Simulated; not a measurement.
**Sr3Ca: a listed cell, distorted in several ways**

Aim: see how energy, forces, stress and gap of Sr3Ca answer to moves of single atoms, random distortions, further strains and shifts, swapped elements, other functionals. Nothing is relaxed unless a step says so.

Computed with an electronic-structure code (DFT PBEsol, scalar-relativistic, plane waves, PAW, unless a step's input says otherwise).

### 1 Starting point

The structure is cubic, space group Pm-3m (No. 221). Conventional cell: a = 5.989 Å, b = 5.989 Å, c = 5.989 Å, α = 90.00°, β = 90.00°, γ = 90.00°. Sr (site symmetry 4/mmm) has 8 Sr at 4.23 Å and 4 Ca at 4.23 Å as nearest neighbours. Ca (site symmetry m-3m) has 12 Sr at 4.23 Å as nearest neighbours.

Coordinates:

```
Sr Ca
1.0
     5.98875    0.00000    0.00000
     0.00000    5.98875    0.00000
     0.00000    0.00000    5.98875
Sr Ca
3 1
Direct
  0.00000 0.50000 0.50000
  0.50000 0.00000 0.50000
  0.50000 0.50000 0.00000
  0.00000 0.00000 0.00000
```

The structure comes from the Materials Project (structure only).

### 2 A distortion that keeps the symmetry

What differs from the listed cell: strain xx, yy, zz, yz, xz, xy = +4.7, +4.7, +4.7, +0.0, +0.0, +0.0 %.

input.yaml reads:

```yaml
crystal:
  lattice:
    - [6.2672292157, 0.0, 0.0]
    - [0.0, 6.2672292157, 0.0]
    - [0.0, 0.0, 6.2672292157]
  atoms:
    - { symbol: Sr, position: [0.0, 0.5, 0.5] }
    - { symbol: Sr, position: [0.5, 0.0, 0.5] }
    - { symbol: Sr, position: [0.5, 0.5, 0.0] }
    - { symbol: Ca, position: [0.0, 0.0, 0.0] }
basis:
  ecutwfc: 420
kpoints:
  mp_grid: { grid: [8, 8, 8] }
hamiltonian:
  xc: pbesol
scf:
  occupations: { method: gaussian, width: 0.1 }
output:
  forces: true
  stress: true
  eigenvalues: true
```

The log of the run:

```text
Warning: RAYON_NUM_THREADS=1 ignored (pool sized by the plan → 1); use --threads N
Engine: dft, aarch64-unknown-linux-gnu
Pseudopotentials: kind: paw
Pseudopotential: Sr, paw, valence charge 10, recommended cutoff 420 eV (normal), Sr.paw
Pseudopotential: Ca, paw, valence charge 10, recommended cutoff 420 eV (normal), Ca.paw
Functional definition: PBEsol
  exchange = pbesol_x
  correlation = pbesol_c
Crystal: 4 atoms, lattice volume = 246.165 Å³
Basis set: ecut = 420 eV, 4801 PW (Γ), exchange–correlation on 90×90×90 points (8 copies of the dense FFT grid, shifted against one another)
Bands: 24, of which v1, the nominal top of the filled ones, is band 20 counted from 1 (19 counted from 0)
Symmetry: 48 space group operations
Space group: Pm-3m (ITA 221), of the structure as read, at distance tolerance 6.3e-5 Å
k-points: 35 of 512
Non-local potential: Sr, projectors of the file, l = 0: 3, l = 1: 2, l = 2: 2
Non-local potential: Ca, projectors of the file, l = 0: 3, l = 1: 2, l = 2: 2
PAW form: soft (Blöchl's): semilocal exchange-correlation on the pseudo side does not see the compensation charge
PAW frozen core: Sr, regenerated for the run's functional, and the local potential with it (the file was generated under x = pbe(κ = 0.804, μ = 0.2195149727645171), c = pbe(β = 0.06672455060314922))
PAW frozen core: Ca, regenerated for the run's functional, and the local potential with it (the file was generated under x = pbe(κ = 0.804, μ = 0.2195149727645171), c = pbe(β = 0.06672455060314922))
PAW one-centre angular grid: Sr, 110 points (default); XC on 64 Gauss nodes
PAW one-centre angular grid: Ca, 110 points (default); XC on 64 Gauss nodes
Initial density: superposition of atomic densities (neutral atoms: chi_scale 0, normalization atom), corrected by the library's trained network
Initial wavefunctions: pseudopotential atomic-orbital guess
Functional: x = pbesol(κ = 0.804, μ = 0.12345679012345678), c = pbesol(β = 0.046)
SCF iter   1: F=—  HF=-12269.948768 eV  |F-HF|=—  |Δ(HF+E_count)|=         —  Δρ=1.52e-3  dr2=1.38e-2  ethr=1.77e-3  ⟨swp⟩=10.6  Hψ=10813  notcnv=0
automatic band count: the SCF goes on with 28 bands, as 24 were too few: the levels above may hold too much charge
preconditioner: auto → Kerker (q_TF=auto, 2.015 Å⁻¹)  [metal: Δε(μ)=0.032 eV  Ē_g=2.229 eV  σ=0.100 eV  W_gap=0.18  n_scr=32 (ndim 8)  ℏωp=6.7 eV  f_vac=0.000  D(μ)=7.05/eV (n_scr^D=56)]
SCF iter   2: F=—  HF=-12269.949475 eV  |F-HF|=—  |Δ(HF+E_count)|=   7.07e-4  Δρ=7.44e-4  dr2=4.82e-3  ethr=3.45e-5  ⟨swp⟩=3.0  Hψ=2035  notcnv=0  defer=14
SCF iter   3: F=—  HF=-12269.948433 eV  |F-HF|=—  |Δ(HF+E_count)|=   1.04e-3  Δρ=1.61e-4  dr2=1.38e-4  ethr=1.21e-5  ⟨swp⟩=2.0  Hψ=1104  notcnv=0  defer=14
SCF iter   4: F=—  HF=-12269.948400 eV  |F-HF|=—  |Δ(HF+E_count)|=   3.32e-5  Δρ=5.97e-5  dr2=1.83e-5  ethr=3.45e-7  ⟨swp⟩=2.1  Hψ=1627  notcnv=0  defer=14
SCF iter   5: F=—  HF=-12269.948308 eV  |F-HF|=—  |Δ(HF+E_count)|=   9.17e-5  Δρ=1.96e-5  dr2=2.28e-6  ethr=4.59e-8  ⟨swp⟩=2.0  Hψ=1576  notcnv=0  defer=36
SCF iter   6: F=—  HF=-12269.948308 eV  |F-HF|=—  |Δ(HF+E_count)|=   4.29e-7  Δρ=6.78e-6  dr2=1.25e-7  ethr=5.70e-9  ⟨swp⟩=1.9  Hψ=996  notcnv=0  defer=40
SCF iter   7: F=-12269.948308 eV  HF=-12269.948308 eV  |F-HF|=2.24e-10  |Δ(HF+E_count)|=   2.93e-8  Δρ=5.73e-7  dr2=1.29e-9  ethr=2.50e-10  ⟨swp⟩=12.7  Hψ=5518  notcnv=0
SCF 1 converged in 7 iterations: F = -12269.948308 eV  dr2 = 1.29e-9
SCF converged after 7 iterations
Free energy (F): -12269.948308 eV
Harris-Foulkes:  -12269.948308 eV  (|F-HF|=2.24e-10)
Internal energy: -12269.913529 eV  (E = F + TS)
E sigma→0 (E₀):  -12269.930918 eV
Entropy (-TS):   -0.034779 eV (-8.695 meV/atom)
Fermi energy:    3.839556 eV
--- Per-component energies (eV) ---
  E_band       = -640.741255
  E_kinetic    = 993.095072
  E_local      = -3366.705944  (includes V_loc(G=0)·N_el)
  E_nonlocal   = 676.924823
  E_hartree    = 942.656921
  E_xc         = -639.328552
  E_vxc        = -639.506017  (∫ρ·V_xc dr)
  E_paw        = -8770.233130  (= ΣΔE_a)
  E_vpaw       = -189.862954  (= ΣTr[D̂ρ^β])
  E_aug_tail   = -0.000010  (compensation charges beyond the density's cutoff)
  E_ewald      = -2106.844545
  E_core_change = 0.521837  (= ΣΔE_core)
  E_smearing   = -0.034779  (= −TS)
  E_closure    = -0.000000  (closes the sum)
  Σ components = -12269.948308   (vs F -12269.948308, Δ=0.00e0)
--- Forces (eV/Å), atoms counted from 1 ---
  atom   1  Sr     0.00000000     0.00000000    -0.00000000
  atom   2  Sr    -0.00000000    -0.00000000     0.00000000
  atom   3  Sr    -0.00000000     0.00000000     0.00000000
  atom   4  Ca    -0.00000000     0.00000000     0.00000000
  max |Σ_I F_I| component: 1.18e-30 eV/Å
--- Stress (GPa, compression-positive) ---
       -2.103271       0.000000       0.000000
        0.000000      -2.103271       0.000000
       -0.000000       0.000000      -2.103271
  P = ⅓ Tr σ = -2.1033 GPa (-21.033 kbar)
--- Band table (eV; the first three rows and the last of 35) ---
  k-point 0: bands = ["-38.7763", "-32.9216", "-32.9136", "-32.9136", "-19.8072", "-19.8072", "-19.8072", "-14.9355", "-14.9355", "-14.9355", "-14.8794", "-14.8794", "-14.8794", "-14.8488", "-14.8488", "-14.8488", "0.4038", "3.2692", "3.4885", "3.4885", "4.3579", "4.3579", "4.3579", "4.5820", "4.5820", "4.5820", "5.9264", "5.9264"]
  k-point 1: bands = ["-38.7763", "-32.9213", "-32.9139", "-32.9136", "-19.8072", "-19.8072", "-19.8072", "-14.9337", "-14.9337", "-14.9324", "-14.8800", "-14.8800", "-14.8796", "-14.8524", "-14.8502", "-14.8502", "0.4769", "3.1462", "3.4328", "3.5566", "4.3546", "4.3546", "4.4011", "4.5702", "4.5702", "4.7177", "5.8387", "5.9549"]
  k-point 2: bands = ["-38.7763", "-32.9206", "-32.9146", "-32.9136", "-19.8072", "-19.8071", "-19.8071", "-14.9287", "-14.9287", "-14.9236", "-14.8817", "-14.8817", "-14.8799", "-14.8623", "-14.8535", "-14.8535", "0.6931", "2.6474", "3.5894", "3.7470", "4.3469", "4.3469", "4.5284", "4.5418", "4.5418", "5.0040", "5.6088", "6.0401"]
  k-point 34: bands = ["-38.7763", "-32.9162", "-32.9162", "-32.9162", "-19.8073", "-19.8073", "-19.8073", "-14.9670", "-14.9238", "-14.9238", "-14.9238", "-14.8553", "-14.8553", "-14.8498", "-14.8498", "-14.8498", "2.6379", "2.8895", "2.8895", "2.8895", "3.7107", "3.7107", "3.7107", "3.8373", "5.6731", "5.6731", "5.7940", "5.7940"]
```

Run time: 13 s. Hardware: 1 thread of an Arm CPU, shared host; peak memory 0.5 GiB.

### 3 Substitution of an element, cell strained: Sr → Be, first probe

What differs from the listed cell: Be takes all sites of Sr, and lengths are scaled by 0.766 as a first guess of the size; strain xx, yy, zz, yz, xz, xy = -3.2, -3.2, -3.2, +0.0, +0.0, +0.0 %.

input.yaml reads:

```yaml
crystal:
  lattice:
    - [4.439765673, 0.0, 0.0]
    - [0.0, 4.439765673, 0.0]
    - [0.0, 0.0, 4.439765673]
  atoms:
    - { symbol: Be, position: [0.0, 0.5, 0.5] }
    - { symbol: Be, position: [0.5, 0.0, 0.5] }
    - { symbol: Be, position: [0.5, 0.5, 0.0] }
    - { symbol: Ca, position: [0.0, 0.0, 0.0] }
basis:
  ecutwfc: 420
kpoints:
  mp_grid: { grid: [4, 4, 4] }
hamiltonian:
  xc: pbesol
scf:
  occupations: { method: gaussian, width: 0.1 }
output:
  forces: true
  stress: true
  eigenvalues: true
```

The log of the run:

```text
[... 32 lines left out ...]
SCF 1 converged in 6 iterations: F = -2060.432304 eV  dr2 = 2.13e-9
SCF converged after 6 iterations
Free energy (F): -2060.432304 eV
Harris-Foulkes:  -2060.432304 eV  (|F-HF|=5.58e-10)
Internal energy: -2060.400562 eV  (E = F + TS)
E sigma→0 (E₀):  -2060.416433 eV
Entropy (-TS):   -0.031742 eV (-7.935 meV/atom)
Fermi energy:    3.608853 eV
--- Per-component energies (eV) ---
  E_band       = -173.065312
  E_kinetic    = 315.849440
  E_local      = -943.183073  (includes V_loc(G=0)·N_el)
  E_nonlocal   = 78.164682
  E_hartree    = 331.506613
  E_xc         = -183.769824
  E_vxc        = -218.667677  (∫ρ·V_xc dr)
  E_paw        = -1007.756222  (= ΣΔE_a)
  E_vpaw       = -68.241797  (= ΣTr[D̂ρ^β])
  E_aug_tail   = -0.000008  (compensation charges beyond the density's cutoff)
  E_ewald      = -651.359559
  E_core_change = 0.147388  (= ΣΔE_core)
  E_smearing   = -0.031742  (= −TS)
  E_closure    = -0.000000  (closes the sum)
  Σ components = -2060.432304   (vs F -2060.432304, Δ=0.00e0)
--- Forces (eV/Å), atoms counted from 1 ---
  atom   1  Be     0.00000000    -0.00000000     0.00000000
  atom   2  Be     0.00000000    -0.00000000     0.00000000
  atom   3  Be     0.00000000     0.00000000     0.00000000
  atom   4  Ca     0.00000000     0.00000000     0.00000000
  max |Σ_I F_I| component: 1.02e-30 eV/Å
--- Stress (GPa, compression-positive) ---
      -10.661724       0.000000       0.000000
        0.000000     -10.661724      -0.000000
        0.000000      -0.000000     -10.661724
  P = ⅓ Tr σ = -10.6617 GPa (-106.617 kbar)
--- Band table (eV; the first three rows and the last of 10) ---
  k-point 0: bands = ["-37.0060", "-18.1065", "-18.1065", "-18.1065", "-2.5282", "3.3603", "3.3603", "3.4711", "3.4711", "3.4711", "7.2904", "7.2904"]
  k-point 1: bands = ["-37.0056", "-18.1190", "-18.1052", "-18.1052", "-2.0856", "1.1700", "3.6185", "3.6185", "3.6451", "5.2606", "6.2499", "6.2499"]
  k-point 2: bands = ["-37.0051", "-18.1315", "-18.1039", "-18.1039", "-0.9672", "-0.6266", "3.7888", "3.7888", "4.1400", "5.4590", "5.7807", "5.7807"]
  k-point 9: bands = ["-37.0033", "-18.1261", "-18.1261", "-18.1261", "1.6777", "1.6777", "1.6777", "1.8637", "2.5343", "2.5343", "2.5343", "6.8869"]
```

It took 0.8 s on 1 thread of an Arm CPU, shared host; peak memory 0.28 GiB.

### 4 One element swapped, cell strained: Sr → Be

Edit input.yaml of step 3 so:

```diff
@@ -13,3 +13,3 @@
 kpoints:
-  mp_grid: { grid: [4, 4, 4] }
+  mp_grid: { grid: [10, 10, 10] }
 hamiltonian:
```

The log of the run:

```text
Warning: RAYON_NUM_THREADS=1 ignored (pool sized by the plan → 1); use --threads N
[... 2 set-up lines as earlier in the session ...]
Pseudopotential: Be, paw, valence charge 2, recommended cutoff 420 eV (normal), Be.paw
[... 4 set-up lines as earlier in the session ...]
Crystal: 4 atoms, lattice volume = 87.515 Å³
Basis set: ecut = 420 eV, 1743 PW (Γ), exchange–correlation on 60×60×60 points (8 copies of the dense FFT grid, shifted against one another)
Bands: 12, of which v1, the nominal top of the filled ones, is band 8 counted from 1 (7 counted from 0)
[... 1 set-up line as earlier in the session ...]
Space group: Pm-3m (ITA 221), of the structure as read, at distance tolerance 4.4e-5 Å
k-points: 56 of 1000
Non-local potential: Be, projectors of the file, l = 0: 2, l = 1: 2, l = 2: 1
[... 2 set-up lines as earlier in the session ...]
PAW frozen core: Be, regenerated for the run's functional, and the local potential with it (the file was generated under x = pbe(κ = 0.804, μ = 0.2195149727645171), c = pbe(β = 0.06672455060314922))
[... 1 set-up line as earlier in the session ...]
PAW one-centre angular grid: Be, 110 points (default); XC on 64 Gauss nodes
[... 4 set-up lines as earlier in the session ...]
SCF iter   1: F=—  HF=-2060.465189 eV  |F-HF|=—  |Δ(HF+E_count)|=         —  Δρ=2.25e-3  dr2=5.00e-3  ethr=1.77e-3  ⟨swp⟩=6.1  Hψ=4545  notcnv=0
preconditioner: auto → Kerker (q_TF=auto, 2.055 Å⁻¹)  [metal: Δε(μ)=0.027 eV  Ē_g=4.064 eV  σ=0.100 eV  W_gap=0.15  n_scr=18 (ndim 8)  ℏωp=11.2 eV  f_vac=0.000  D(μ)=2.44/eV (n_scr^D=18)]
SCF iter   2: F=—  HF=-2060.464608 eV  |F-HF|=—  |Δ(HF+E_count)|=   5.81e-4  Δρ=1.41e-3  dr2=2.26e-3  ethr=3.13e-5  ⟨swp⟩=1.0  Hψ=1120  notcnv=0
SCF iter   3: F=—  HF=-2060.464130 eV  |F-HF|=—  |Δ(HF+E_count)|=   4.78e-4  Δρ=1.49e-4  dr2=3.79e-5  ethr=1.41e-5  ⟨swp⟩=2.1  Hψ=868  notcnv=0
SCF iter   4: F=—  HF=-2060.464223 eV  |F-HF|=—  |Δ(HF+E_count)|=   9.28e-5  Δρ=5.83e-5  dr2=4.08e-6  ethr=2.37e-7  ⟨swp⟩=2.0  Hψ=895  notcnv=0
SCF iter   5: F=—  HF=-2060.464223 eV  |F-HF|=—  |Δ(HF+E_count)|=   4.09e-7  Δρ=8.76e-6  dr2=1.20e-7  ethr=2.55e-8  ⟨swp⟩=2.4  Hψ=906  notcnv=0
SCF iter   6: F=-2060.464223 eV  HF=-2060.464223 eV  |F-HF|=2.10e-9  |Δ(HF+E_count)|=   6.18e-9  Δρ=1.56e-6  dr2=4.28e-9  ethr=6.25e-10  ⟨swp⟩=4.6  Hψ=2454  notcnv=0
SCF 1 converged in 6 iterations: F = -2060.464223 eV  dr2 = 4.28e-9
SCF converged after 6 iterations
Free energy (F): -2060.464223 eV
Harris-Foulkes:  -2060.464223 eV  (|F-HF|=2.10e-9)
Internal energy: -2060.452056 eV  (E = F + TS)
E sigma→0 (E₀):  -2060.458140 eV
Entropy (-TS):   -0.012167 eV (-3.042 meV/atom)
Fermi energy:    3.403504 eV
--- Per-component energies (eV) ---
  E_band       = -173.278463
  E_kinetic    = 315.685603
  E_local      = -943.054971  (includes V_loc(G=0)·N_el)
  E_nonlocal   = 78.328424
  E_hartree    = 331.353871
  E_xc         = -183.778089
  E_vxc        = -218.680506  (∫ρ·V_xc dr)
  E_paw        = -1007.774715  (= ΣΔE_a)
  E_vpaw       = -68.266173  (= ΣTr[D̂ρ^β])
  E_aug_tail   = -0.000008  (compensation charges beyond the density's cutoff)
  E_ewald      = -651.359559
  E_core_change = 0.147388  (= ΣΔE_core)
  E_smearing   = -0.012167  (= −TS)
  E_closure    = 0.000000  (closes the sum)
  Σ components = -2060.464223   (vs F -2060.464223, Δ=0.00e0)
--- Forces (eV/Å), atoms counted from 1 ---
  atom   1  Be     0.00000000     0.00000000    -0.00000000
  atom   2  Be    -0.00000000    -0.00000000    -0.00000000
  atom   3  Be     0.00000000    -0.00000000    -0.00000000
  atom   4  Ca    -0.00000000     0.00000000     0.00000000
  max |Σ_I F_I| component: 4.93e-31 eV/Å
--- Stress (GPa, compression-positive) ---
      -10.605148       0.000000       0.000000
        0.000000     -10.605148       0.000000
        0.000000       0.000000     -10.605148
  P = ⅓ Tr σ = -10.6051 GPa (-106.051 kbar)
--- Band table (eV; the first three rows and the last of 56) ---
  k-point 0: bands = ["-37.0293", "-18.1295", "-18.1295", "-18.1295", "-2.5238", "3.3547", "3.3547", "3.4778", "3.4778", "3.4778", "7.2712", "7.2712"]
  k-point 1: bands = ["-37.0292", "-18.1319", "-18.1293", "-18.1293", "-2.4521", "2.5296", "3.4017", "3.5043", "3.5043", "4.2138", "6.9050", "6.9050"]
  k-point 2: bands = ["-37.0290", "-18.1382", "-18.1286", "-18.1286", "-2.2389", "1.6188", "3.5393", "3.5765", "3.5765", "4.9189", "6.4395", "6.4395"]
  k-point 55: bands = ["-37.0266", "-18.1491", "-18.1491", "-18.1491", "1.6813", "1.6813", "1.6813", "1.8891", "2.5301", "2.5301", "2.5301", "6.8722"]
```

Run time: 2.7 s. Hardware: 1 thread of an Arm CPU, shared host; peak memory 0.33 GiB.

### 5 Random moves and strain, cell strained

What differs from the listed cell: strain xx, yy, zz, yz, xz, xy = +4.1, +3.9, +4.8, +0.2, +0.2, +0.1 %; atoms moved by 0.25 Å root mean square, at most 0.31 Å.

input.yaml reads:

```yaml
crystal:
  lattice:
    - [6.2327938903, 0.0053299895, 0.0109594166]
    - [0.0053299895, 6.223810762, 0.0095221161]
    - [0.0109594166, 0.0095221161, 6.2732179679]
  atoms:
    - { symbol: Sr, position: [-0.0003489876, 0.5251721885, 0.5131596695] }
    - { symbol: Sr, position: [0.508197033, -0.0466123808, 0.47780005] }
    - { symbol: Sr, position: [0.5003573365, 0.5476727019, 0.0179670148] }
    - { symbol: Ca, position: [-0.008205382, -0.0262341793, -0.0089250645] }
basis:
  ecutwfc: 420
kpoints:
  mp_grid: { grid: [6, 6, 6] }
hamiltonian:
  xc: pbesol
scf:
  occupations: { method: gaussian, width: 0.1 }
output:
  forces: true
  stress: true
  eigenvalues: true
```

The log of the run:

```text
Warning: RAYON_NUM_THREADS=1 ignored (pool sized by the plan → 1); use --threads N
[... 7 set-up lines as earlier in the session ...]
Crystal: 4 atoms, lattice volume = 243.347 Å³
Basis set: ecut = 420 eV, 4757 PW (Γ), exchange–correlation on 90×90×90 points (8 copies of the dense FFT grid, shifted against one another)
Bands: 24, of which v1, the nominal top of the filled ones, is band 20 counted from 1 (19 counted from 0)
Symmetry: 1 space group operations
Space group: P1 (ITA 1), of the structure as read, at distance tolerance 6.2e-5 Å
k-points: 112 of 216 (time reversal used)
[... 10 set-up lines as earlier in the session ...]
SCF iter   1: F=—  HF=-12269.733668 eV  |F-HF|=—  |Δ(HF+E_count)|=         —  Δρ=1.55e-3  dr2=1.13e-2  ethr=1.77e-3  ⟨swp⟩=9.9  Hψ=34426  notcnv=0
automatic band count: the SCF goes on with 28 bands, as 24 were too few: the levels above may hold too much charge
preconditioner: auto → Kerker (q_TF=auto, 2.019 Å⁻¹)  [metal: Δε(μ)=0.001 eV  Ē_g=2.222 eV  σ=0.100 eV  W_gap=0.01  n_scr=32 (ndim 8)  ℏωp=6.7 eV  f_vac=0.000  D(μ)=6.43/eV (n_scr^D=32)]
SCF iter   2: F=—  HF=-12269.735144 eV  |F-HF|=—  |Δ(HF+E_count)|=   1.48e-3  Δρ=7.82e-4  dr2=3.99e-3  ethr=2.84e-5  ⟨swp⟩=3.2  Hψ=6709  notcnv=0  defer=16
SCF iter   3: F=—  HF=-12269.734387 eV  |F-HF|=—  |Δ(HF+E_count)|=   7.58e-4  Δρ=1.83e-4  dr2=1.75e-4  ethr=9.98e-6  ⟨swp⟩=2.0  Hψ=4240  notcnv=0  defer=16
SCF iter   4: F=—  HF=-12269.734353 eV  |F-HF|=—  |Δ(HF+E_count)|=   3.41e-5  Δρ=6.64e-5  dr2=2.81e-5  ethr=4.37e-7  ⟨swp⟩=2.0  Hψ=5025  notcnv=0  defer=16
SCF iter   5: F=—  HF=-12269.734260 eV  |F-HF|=—  |Δ(HF+E_count)|=   9.23e-5  Δρ=2.12e-5  dr2=3.16e-6  ethr=7.03e-8  ⟨swp⟩=2.1  Hψ=4680  notcnv=0  defer=117
SCF iter   6: F=-12269.734260 eV  HF=-12269.734260 eV  |F-HF|=1.47e-8  |Δ(HF+E_count)|=   3.87e-7  Δρ=4.50e-6  dr2=6.85e-8  ethr=2.50e-10  ⟨swp⟩=13.2  Hψ=20868  notcnv=0
SCF 1 converged in 6 iterations: F = -12269.734260 eV  dr2 = 6.85e-8
SCF converged after 6 iterations
Free energy (F): -12269.734260 eV
Harris-Foulkes:  -12269.734260 eV  (|F-HF|=1.47e-8)
Internal energy: -12269.701806 eV  (E = F + TS)
E sigma→0 (E₀):  -12269.718033 eV
Entropy (-TS):   -0.032454 eV (-8.114 meV/atom)
Fermi energy:    3.899246 eV
--- Per-component energies (eV) ---
  E_band       = -636.786047
  E_kinetic    = 994.656965
  E_local      = -3400.454522  (includes V_loc(G=0)·N_el)
  E_nonlocal   = 677.217098
  E_hartree    = 961.010970
  E_xc         = -639.936595
  E_vxc        = -640.329808  (∫ρ·V_xc dr)
  E_paw        = -8770.290347  (= ΣΔE_a)
  E_vpaw       = -189.895179  (= ΣTr[D̂ρ^β])
  E_aug_tail   = -0.000010  (compensation charges beyond the density's cutoff)
  E_ewald      = -2092.427201
  E_core_change = 0.521837  (= ΣΔE_core)
  E_smearing   = -0.032454  (= −TS)
  E_closure    = 0.000000  (closes the sum)
  Σ components = -12269.734260   (vs F -12269.734260, Δ=0.00e0)
--- Forces (eV/Å), atoms counted from 1 ---
  atom   1  Sr     0.03113910    -0.34169908    -0.08151631
  atom   2  Sr    -0.07751275     0.66330072     0.28448002
  atom   3  Sr    -0.01964925    -0.56354666    -0.27457529
  atom   4  Ca     0.06602245     0.24193770     0.07160601
  max |Σ_I F_I| component: 7.32e-6 eV/Å
--- Stress (GPa, compression-positive) ---
       -1.642135      -0.008661      -0.027183
       -0.008661      -1.362869       0.310989
       -0.027183       0.310989      -1.544602
  P = ⅓ Tr σ = -1.5165 GPa (-15.165 kbar)
--- Band table (eV; the first three rows and the last of 112) ---
  k-point 0: bands = ["-38.6580", "-32.8157", "-32.8012", "-32.7886", "-19.6979", "-19.6918", "-19.6892", "-14.8766", "-14.8468", "-14.8301", "-14.7850", "-14.7697", "-14.7567", "-14.7410", "-14.7331", "-14.7137", "0.4506", "3.3111", "3.5337", "3.5531", "4.2853", "4.3323", "4.3703", "4.6516", "4.7730", "4.8239", "5.9217", "5.9981"]
  k-point 1: bands = ["-38.6580", "-32.8155", "-32.8010", "-32.7891", "-19.6979", "-19.6918", "-19.6892", "-14.8748", "-14.8440", "-14.8274", "-14.7879", "-14.7695", "-14.7582", "-14.7414", "-14.7344", "-14.7162", "0.5810", "3.0449", "3.5229", "3.6621", "4.2931", "4.3824", "4.4007", "4.6337", "4.8346", "4.9319", "5.8267", "6.0210"]
  k-point 2: bands = ["-38.6580", "-32.8150", "-32.8003", "-32.7901", "-19.6979", "-19.6918", "-19.6893", "-14.8712", "-14.8378", "-14.8213", "-14.7903", "-14.7736", "-14.7621", "-14.7426", "-14.7368", "-14.7202", "0.9616", "2.3065", "3.7990", "3.9597", "4.2918", "4.4320", "4.4450", "4.6050", "4.9296", "5.2966", "5.5332", "5.8581"]
  k-point 111: bands = ["-38.6580", "-32.8135", "-32.8009", "-32.7911", "-19.6981", "-19.6920", "-19.6894", "-14.8991", "-14.8399", "-14.8353", "-14.8151", "-14.7533", "-14.7363", "-14.7345", "-14.7308", "-14.7157", "2.6711", "2.9167", "2.9183", "2.9625", "3.7996", "3.8171", "3.8347", "3.9511", "5.6890", "5.7375", "5.7787", "5.8242"]
```

It took 67 s on 1 thread of an Arm CPU, shared host; peak memory 0.79 GiB.

Sizes of the forces (eV/Å): Sr1 0.35, Sr2 0.73, Sr3 0.63, Ca4 0.26.

(Part 1 of 2 ends here.)
